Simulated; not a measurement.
# SbP3: a trial structure relaxed, part 3 of 3

The task: take a trial cell of SbP3 to zero force and stress.

DFT PBE, scalar-relativistic, plane waves, PAW. Earlier steps stand in the parts before.

### 4 Relaxation on the finer mesh

The end of the coarse run is made exact in the group found at a tolerance of 0.06 Å and reduced to its primitive cell, now 4 atoms.

input.yaml reads:

```yaml
crystal:
  lattice:
    - [5.3185472817, 0.0, 0.0]
    - [-2.6592736409, 4.6059970572, 0.0]
    - [0.0, 0.0, 4.4739790479]
  atoms:
    - { symbol: Sb, position: [0.3333333333, 0.6666666667, 0.0] }
    - { symbol: P, position: [0.1371350626, 0.8628649374, 0.5] }
    - { symbol: P, position: [0.1371350626, 0.2742701253, 0.5] }
    - { symbol: P, position: [0.7257298747, 0.8628649374, 0.5] }
basis:
  ecutwfc: 420
kpoints:
  mp_grid: { grid: [12, 12, 10] }
hamiltonian:
  xc: pbe
scf:
  occupations: { method: gaussian, width: 0.1 }
output:
  forces: true
  stress: true
  eigenvalues: true
relax:
  adjacent_minimum: "off"
  f_tol: 0.01
  max_steps: 80
  cell: { stress_tol: 0.05 }
```

The run is started by

```bash
> dft run input.yaml --threads 1 --pin off --max-ram 2560MiB --backend cpu --events-out ev --progress --plain --runs-dir out
```

Log (excerpt; [...] marks lines left out):

```text
Warning: RAYON_NUM_THREADS=1 ignored (pool sized by the plan → 1); use --threads N
[...]
Pseudopotentials: kind: paw
Pseudopotential: Sb, paw, valence charge 15, recommended cutoff 420 eV (normal), Sb.paw
Pseudopotential: P, paw, valence charge 5, recommended cutoff 420 eV (normal), P.paw
Functional definition: PBE
[...]
Crystal: 4 atoms, lattice volume = 109.600 Å³
[...]
  cell:  # Å, volume = 109.6667 Å³
    - [5.299199093310939, 2.8762537898501217e-11, 0.0]
    - [-2.6495995466803786, 4.589241034504357, 0.0]
    - [0.0, 0.0, 4.509452252860623]
  atoms:
    - { symbol: Sb, position: [0.33333333329999987, 0.6666666666999999, 0.0] }
    - { symbol: P, position: [0.13768252757141086, 0.8623174724285889, 0.5] }
    - { symbol: P, position: [0.137682527571411, 0.27536505524282195, 0.5] }
    - { symbol: P, position: [0.724634944757178, 0.8623174724285889, 0.5] }
```

Run time: 2 min. Hardware: 1 thread of Arm Neoverse V1, shared host; peak memory 0.48 GiB.

Step by step:

```csv
step,energy from step 1 (eV/cell),largest force component (eV/Å),pressure (GPa),volume (Å³)
1,0.0000,0.0051,0.18,109.60
2,-0.0012,0.0229,-0.12,110.06
3,-0.0015,0.0064,-0.01,109.67
4,-0.0015,0.0064,-0.01,109.67
```

Step 1 is the start. Step 4 repeats the geometry before it on a plane-wave basis chosen anew for that cell, so its energy need not be comparable with the rows above.

|  | before | after | change |
| --- | --- | --- | --- |
| a (Å) | 5.319 | 5.299 | -0.4 % |
| b (Å) | 5.319 | 5.299 | -0.4 % |
| c (Å) | 4.474 | 4.509 | +0.8 % |
| volume (Å³/atom) | 27.40 | 27.42 | +0.1 % |
| shortest distance (Å) | 2.188 | 2.189 | 0.0 % |
| space group (0.01 Å) | P-6m2 | P-6m2 | same |

Forces and stress were held to the start's 12 operations: a distortion of lower symmetry was not tested.

### 5 Changed: xc rpbe, eigensolver.kind davidson

input.yaml reads:

```yaml
crystal:
  lattice:
    - [5.2991990933, 0.0, 0.0]
    - [-2.6495995467, 4.5892410345, 0.0]
    - [0.0, 0.0, 4.5094522529]
  atoms:
    - { symbol: Sb, position: [0.3333333333, 0.6666666667, 0.0] }
    - { symbol: P, position: [0.1376825276, 0.8623174724, 0.5] }
    - { symbol: P, position: [0.1376825276, 0.2753650552, 0.5] }
    - { symbol: P, position: [0.7246349448, 0.8623174724, 0.5] }
basis:
  ecutwfc: 420
kpoints:
  mp_grid: { grid: [12, 12, 10] }
hamiltonian:
  xc: rpbe
scf:
  occupations: { method: gaussian, width: 0.1 }
  eigensolver: { kind: davidson }
output:
  forces: true
  eigenvalues: true
  stress: true
```

The run is started by

```bash
> dft run input.yaml --threads 1 --pin off --max-ram 2560MiB --backend cpu --events-out ev --progress --plain --runs-dir out
```

Log (excerpt; [...] marks lines left out):

```text
Warning: RAYON_NUM_THREADS=1 ignored (pool sized by the plan → 1); use --threads N
[...]
Pseudopotentials: kind: paw
Pseudopotential: Sb, paw, valence charge 15, recommended cutoff 420 eV (normal), Sb.paw
Pseudopotential: P, paw, valence charge 5, recommended cutoff 420 eV (normal), P.paw
Functional definition: RPBE
[...]
Crystal: 4 atoms, lattice volume = 109.667 Å³
[...]
  atom   4  P     -0.01697714    -0.00980176     0.00000000
[...]
--- Stress (GPa, compression-positive) ---
        1.244330      -0.000000       0.000000
       -0.000000       1.244330       0.000000
        0.000000       0.000000       1.164224
  P = ⅓ Tr σ = 1.2176 GPa (12.176 kbar)
--- Band table (eV; the first three rows and the last of 114) ---
  k-point 0: bands = ["-23.6160", "-23.5923", "-23.5923", "-23.5742", "-23.5742", "-8.7054", "-3.9345", "-2.6175", "-2.6175", "0.9310", "1.7010", "1.7010", "1.8459", "5.9756", "5.9756", "6.5217", "7.2715", "7.2715", "8.0941"]
[...]
```

Wall time 39 s (1 thread of Arm Neoverse V1, shared host); peak memory 0.38 GiB.

| run | ending | energy change | pressure (GPa) | gap (eV) | force (eV/Å) | cycles | time |
| --- | --- | --- | --- | --- | --- | --- | --- |
| step 4 | converged | - | 0.0 | 0.00 | 0.01 | - | 2 min |
| variant | converged | not comparable | 1.2 | 0.00 | 0.02 | 8 | 39 s |

After a change of functional the difference of the totals has no physical meaning; the pressure goes from 0.0 to 1.2 GPa. At this fixed cell a higher pressure means that this functional prefers a larger volume than the reference.

### 6 Outcome

This closing draws on all 3 parts. Changes of volume or cell count from the first structure of part 1.

| quantity | value |
| --- | --- |
| symmetry at the end (tolerance 0.05 Å) | space group P-6m2 (No. 187) |
| conventional cell | a = 5.299 Å, b = 5.299 Å, c = 4.509 Å, α = 90.00°, β = 90.00°, γ = 120.00° |
| volume | 27.42 Å³/atom |
| energy over the elements, black P | +0.31 eV/atom |
| gap on the mesh | none (metal) |

In words: The symmetry goes from space group P-6c2 (No. 188) to space group P-6m2 (No. 187), and the volume per atom grows by 29.5 % from the first guess. The formation energy is positive, so the separate elements lie lower. No finished test with a distortion of lower symmetry is shown, so the end may be a saddle point. Spin-orbit coupling is left out for Sb.
